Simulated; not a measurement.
# TiNH2 (quartet): one geometry, many settings, part 2 of 2

Gaussian basis; the settings change from run to run. The steps go on from the part before.

## (8) CCSD on UHF/6-31G

File in.yaml:

```yaml
crystal:
  periodic: [false, false, false]
  atoms:
    - {symbol: Ti, position_ang: [0.000000, 0.000000, -0.625607]}
    - {symbol: N, position_ang: [0.000000, 0.000000, 1.791593]}
    - {symbol: H, position_ang: [0.000000, 0.819700, 2.406693]}
    - {symbol: H, position_ang: [0.000000, -0.819700, 2.406693]}
basis:
  gaussian: {orbitals: 6-31G}
magnetization: {spin_polarized: true, initial_magnetization: 3}
correlation: {method: ccsd, electrons: all}
```

Run with:

```sh
$ dft run in.yaml --threads 1 --pin off --events-out ev --progress --plain --max-ram 2393MiB
```

The log of the run:

```text
Functional definition: HF
  name "HF"
  cite "Fock, Z. Phys. 61, 126 (1930) doi:10.1007/BF01340294"
  parent pbe
  exchange = exact_x
  correlation = 0
600 factors; integrals over basis functions are off by at most 3.3e-4 eV
mean field evaluation 1: about -24588.6318 eV, gradient 3.0e1 eV
mean field evaluation 2: about -24588.6501 eV, gradient 3.0e1 eV
mean field evaluation 4: about -24595.0258 eV, gradient 4.2e0 eV
mean field evaluation 8: about -24595.4221 eV, gradient 7.5e-1 eV
mean field evaluation 16: about -24596.8584 eV, gradient 1.5e-2 eV
mean field evaluation 32: about -24596.8601 eV, gradient 7.0e-3 eV
mean field evaluation 64: about -24595.3252 eV, gradient 4.1e-1 eV
mean field evaluation 96: about -24596.8120 eV, gradient 2.0e-1 eV
mean field evaluation 128: about -24596.8584 eV, gradient 3.0e-4 eV
mean field evaluation 160: about -24596.5597 eV, gradient 1.2e-6 eV
mean field evaluation 192: about -24596.8591 eV, gradient 4.8e-2 eV
mean field evaluation 224: about -24596.6213 eV, gradient 5.0e-1 eV
mean field evaluation 256: about -24596.8302 eV, gradient 2.9e-1 eV
mean field evaluation 288: about -24596.8601 eV, gradient 1.1e-2 eV
mean field evaluation 320: about -24596.8600 eV, gradient 6.1e-3 eV
mean field evaluation 352: about -24596.8542 eV, gradient 9.5e-2 eV
mean field evaluation 384: about -24596.8601 eV, gradient 1.6e-2 eV
mean field evaluation 416: about -24596.7527 eV, gradient 5.5e-1 eV
mean field evaluation 448: about -24596.8569 eV, gradient 1.6e-1 eV
mean field evaluation 480: about -24596.6853 eV, gradient 1.2e-3 eV
mean field evaluation 512: about -24594.8132 eV, gradient 1.2e0 eV
mean field evaluation 544: about -24595.4091 eV, gradient 8.3e-2 eV
mean field evaluation 576: about -24595.6773 eV, gradient 1.1e-1 eV
mean field evaluation 608: about -24595.1121 eV, gradient 9.3e-3 eV
mean field evaluation 640: about -24596.5597 eV, gradient 2.0e-4 eV
mean field evaluation 672: about -24596.7253 eV, gradient 3.3e-1 eV
mean field evaluation 704: about -24594.4939 eV, gradient 2.6e-1 eV
mean field evaluation 736: about -24594.5923 eV, gradient 7.4e-2 eV
mean field evaluation 768: about -24596.1030 eV, gradient 3.9e-1 eV
mean field evaluation 800: about -24593.9401 eV, gradient 6.8e-2 eV
mean field evaluation 832: about -24593.5063 eV, gradient 3.1e0 eV
mean field evaluation 864: about -24594.4952 eV, gradient 3.9e-4 eV
mean field evaluation 896: about -24593.9704 eV, gradient 1.2e-1 eV
mean field evaluation 928: about -24594.2839 eV, gradient 1.5e0 eV
mean field evaluation 960: about -24594.5240 eV, gradient 5.9e-1 eV
mean field evaluation 992: about -24594.0753 eV, gradient 1.0e0 eV
mean field evaluation 1024: about -24593.7299 eV, gradient 3.0e-1 eV
mean field evaluation 1056: about -24595.6546 eV, gradient 6.3e-3 eV
mean field evaluation 1088: about -24595.4073 eV, gradient 8.1e-2 eV
mean field evaluation 1120: about -24595.3403 eV, gradient 1.2e0 eV
mean field evaluation 1152: about -24594.7182 eV, gradient 6.2e-2 eV
mean field evaluation 1184: about -24594.8473 eV, gradient 6.6e-3 eV
mean field evaluation 1216: about -24596.6814 eV, gradient 3.2e-1 eV
mean field evaluation 1248: about -24596.8584 eV, gradient 2.6e-3 eV
mean field evaluation 1280: about -24594.8737 eV, gradient 1.7e-1 eV
mean field evaluation 1312: about -24594.4707 eV, gradient 7.0e-1 eV
mean field evaluation 1344: about -24594.7188 eV, gradient 1.4e0 eV
mean field evaluation 1376: about -24594.0535 eV, gradient 9.9e-2 eV
mean field evaluation 1408: about -24593.8571 eV, gradient 1.1e-2 eV
mean field evaluation 1440: about -24594.4305 eV, gradient 1.2e-3 eV
mean field evaluation 1472: about -24594.0534 eV, gradient 1.5e-4 eV
mean field evaluation 1504: about -24596.1125 eV, gradient 2.3e-1 eV
mean field evaluation 1536: about -24594.9968 eV, gradient 1.7e0 eV
mean field evaluation 1568: about -24596.5428 eV, gradient 3.3e0 eV
mean field evaluation 1600: about -24593.5674 eV, gradient 8.4e-3 eV
mean field evaluation 1632: about -24596.0551 eV, gradient 3.4e0 eV
mean field evaluation 1664: about -24594.4228 eV, gradient 3.9e-3 eV
mean field evaluation 1696: about -24596.2570 eV, gradient 2.7e-2 eV
mean field evaluation 1728: about -24594.4951 eV, gradient 2.7e-2 eV
mean field evaluation 1760: about -24594.4844 eV, gradient 6.9e-1 eV
mean field evaluation 1792: about -24593.7968 eV, gradient 2.5e0 eV
mean field evaluation 1824: about -24594.4819 eV, gradient 3.6e-1 eV
mean field evaluation 1856: about -24593.4928 eV, gradient 1.0e0 eV
mean field evaluation 1888: about -24593.5072 eV, gradient 1.5e0 eV
mean field evaluation 1920: about -24593.4480 eV, gradient 8.6e-1 eV
mean field evaluation 1952: about -24595.3397 eV, gradient 5.4e-6 eV
mean field evaluation 1984: about -24596.6696 eV, gradient 9.1e-3 eV
mean field evaluation 2016: about -24594.7828 eV, gradient 4.7e-1 eV
mean field evaluation 2048: about -24593.6474 eV, gradient 1.1e1 eV
mean field evaluation 2080: about -24596.0948 eV, gradient 7.2e-2 eV
mean field evaluation 2112: about -24594.4750 eV, gradient 4.7e-2 eV
mean field -24596.86012793 eV, -903.9179373507 hartree, gradient 1.1e-8 eV, S^2 3.752975; 60 other end points of the search recorded, 0 dependent functions left out
determinant -24596.86012793 eV, -903.9179373507 hartree, with singles and doubles -24604.77140884 eV, -904.2086715616 hartree
determinant -24596.85837318 eV, -903.9178728649 hartree, with singles and doubles -24604.77506087 eV, -904.2088057714 hartree
determinant -24596.85341174 eV, -903.9176905355 hartree, with singles and doubles -24604.75887413 eV, -904.2082109196 hartree
determinant -24596.75500223 eV, -903.9140740525 hartree, with singles and doubles -24604.65536800 eV, -904.2044071397 hartree
determinant -24596.68526926 eV, -903.9115114131 hartree, with singles and doubles -24604.68145926 eV, -904.2053659756 hartree
determinant -24596.67018317 eV, -903.9109570097 hartree, with singles and doubles -24604.60881780 eV, -904.2026964514 hartree
determinant -24596.66964590 eV, -903.9109372654 hartree, with singles and doubles -24604.60790417 eV, -904.2026628759 hartree
determinant -24596.55966481 eV, -903.9068955349 hartree, with singles and doubles -24604.53585045 eV, -904.2000149508 hartree
determinant -24596.25701038 eV, -903.8957731895 hartree, with singles and doubles -24604.29586280 eV, -904.1911955671 hartree
determinant -24596.10562029 eV, -903.8902097063 hartree, with singles and doubles -24604.20178935 eV, -904.1877384315 hartree
determinant -24595.69074478 eV, -903.8749633128 hartree, with singles and doubles -24603.52743943 eV, -904.1629565293 hartree
determinant -24595.65465893 eV, -903.8736371822 hartree, with singles and doubles -24603.50339871 eV, -904.1620730491 hartree
determinant -24595.60556384 eV, -903.8718329710 hartree, with singles and doubles -24603.43653810 eV, -904.1596159671 hartree
determinant -24595.45743142 eV, -903.8663892048 hartree, with singles and doubles -24603.39665048 eV, -904.1581501238 hartree
determinant -24595.40974990 eV, -903.8646369413 hartree, with singles and doubles -24603.33396863 eV, -904.1558466084 hartree
determinant -24595.38548286 eV, -903.8637451439 hartree, with singles and doubles -24603.21779622 eV, -904.1515773512 hartree
determinant -24595.33969237 eV, -903.8620623746 hartree, with singles and doubles -24603.57412900 eV, -904.1646723391 hartree
determinant -24595.31360743 eV, -903.8611037707 hartree, with singles and doubles -24603.26507822 eV, -904.1533149324 hartree
determinant -24595.11212119 eV, -903.8536992880 hartree, with singles and doubles -24602.11902454 eV, -904.1111982366 hartree
determinant -24594.87450923 eV, -903.8449672094 hartree, with singles and doubles -24602.10917796 eV, -904.1108363816 hartree
determinant -24594.85152812 eV, -903.8441226693 hartree, with singles and doubles -24601.86650909 eV, -904.1019184649 hartree
determinant -24594.84732257 eV, -903.8439681181 hartree, with singles and doubles -24601.96504866 eV, -904.1055397272 hartree
determinant -24594.71848663 eV, -903.8392334846 hartree, with singles and doubles -24602.76622485 eV, -904.1349824092 hartree
determinant -24594.49515929 eV, -903.8310263565 hartree, with singles and doubles -24602.38192323 eV, -904.1208595855 hartree
determinant -24594.47957371 eV, -903.8304535967 hartree, with singles and doubles -24602.38501992 eV, -904.1209733864 hartree
determinant -24594.47859171 eV, -903.8304175089 hartree, with singles and doubles -24602.38407443 eV, -904.1209386406 hartree
determinant -24594.43047398 eV, -903.8286492150 hartree, with singles and doubles -24601.72350766 eV, -904.0966632594 hartree
determinant -24594.42282086 eV, -903.8283679682 hartree, with singles and doubles -24601.71277339 eV, -904.0962687822 hartree
determinant -24594.10425602 eV, -903.8166609260 hartree, with singles and doubles -24601.44072256 eV, -904.0862710986 hartree
determinant -24594.05498262 eV, -903.8148501621 hartree, with singles and doubles -24601.38958063 eV, -904.0843916673 hartree
determinant -24594.05340548 eV, -903.8147922031 hartree, with singles and doubles -24601.39524638 eV, -904.0845998799 hartree
determinant -24593.96148870 eV, -903.8114143240 hartree, with singles and doubles -24601.90884725 eV, -904.1034743637 hartree
determinant -24593.91853494 eV, -903.8098358022 hartree, with singles and doubles -24601.70171720 eV, -904.0958624748 hartree
determinant -24593.88886466 eV, -903.8087454398 hartree, with singles and doubles -24601.25373161 eV, -904.0793993081 hartree
determinant -24593.85706689 eV, -903.8075768933 hartree, with singles and doubles -24600.91444048 eV, -904.0669305887 hartree
determinant -24593.73297205 eV, -903.8030164919 hartree, with singles and doubles -24601.76459719 eV, -904.0981732717 hartree
determinant -24593.56738210 eV, -903.7969311736 hartree, with singles and doubles -24601.09167944 eV, -904.0734440005 hartree
determinant -24593.50319348 eV, -903.7945722853 hartree, with singles and doubles -24601.61178157 eV, -904.0925574015 hartree
determinant -24596.86012793 eV, -903.9179373507 hartree, with singles and doubles -24604.77759583 eV, -904.2088989295 hartree
determinant -24596.85837318 eV, -903.9178728649 hartree, with singles and doubles -24604.78060295 eV, -904.2090094392 hartree
determinant -24596.85341174 eV, -903.9176905355 hartree, with singles and doubles -24604.76536464 eV, -904.2084494417 hartree
determinant -24596.75500223 eV, -903.9140740525 hartree, with singles and doubles -24604.66195722 eV, -904.2046492890 hartree
determinant -24596.68526926 eV, -903.9115114131 hartree, with singles and doubles -24604.70737202 eV, -904.2063182521 hartree
determinant -24596.67018317 eV, -903.9109570097 hartree, with singles and doubles -24604.61191860 eV, -904.2028104037 hartree
determinant -24596.66964590 eV, -903.9109372654 hartree, with singles and doubles -24604.61045916 eV, -904.2027567702 hartree
determinant -24596.55966481 eV, -903.9068955349 hartree, with singles and doubles -24604.56803432 eV, -904.2011976861 hartree
determinant -24596.25701038 eV, -903.8957731895 hartree, with singles and doubles -24604.35437108 eV, -904.1933457068 hartree
reference -24596.85837318 eV, -903.9178728649 hartree; 17, 14 occupied and 25, 28 virtual orbitals, 600 factors
second order -7.14269043 eV of doubles, -0.00000000 eV of singles
cycle   1  -7.92222940 eV  change    3.7e-7 eV  update   3.9e-6
Total energy: -24604.78060258 eV, -904.2090094254 hartree
```

Run time: 1.8 min. Hardware: 1 thread of Arm Neoverse V2, shared host; peak memory 0.27 GiB.

From the report: ⟨S²⟩ of the determinant 3.753 (pure quartet: 3.75); correlation -7.9222 eV; T1 0.020; largest double amplitude 0.04.

## (9) The runs in one table

 † marks a result that the program doubts.

| level | correlated | functions | energy (eV) | time |
| --- | --- | --- | --- | --- |
| CCSD(T) on ROHF/def2-SVP | outside noble gas | 55 | -24601.0866 | 1.6 s |
| HF/def2-SVP |  | 55 | -24594.9786 | 0.24 s |
| CASCI(5,6)/STO-3G (excited root 1 of an average) † |  | 25 | -24337.6685 | 3.2 s |
| CASSCF(9,7)/STO-3G |  | 25 | -24339.7140 | 15 s |
| MRCISD+Q(5,8)/STO-3G | outside noble gas | 25 | -24341.5234 | 4.6 s |
| BCCD(T)/def2-mTZVP (on PBE0 orbitals) | outside noble gas | 58 | -24605.7364 | 28 s |
| CCSD on UHF/6-31G | all | 42 | -24604.7806 | 1.8 min |

## (10) Outcome

This closing draws on all 2 parts.

```
quantity                       value
    runs                           7
quickest         HF/def2-SVP, 0.24 s
 slowest  CCSD on UHF/6-31G, 1.8 min
```

What this shows: Total energies in different bases, with other cores or another treatment of relativity can't be set against each other. CCSD on UHF/6-31G took 450 times as long as HF/def2-SVP; the jobs differ in more than the method.
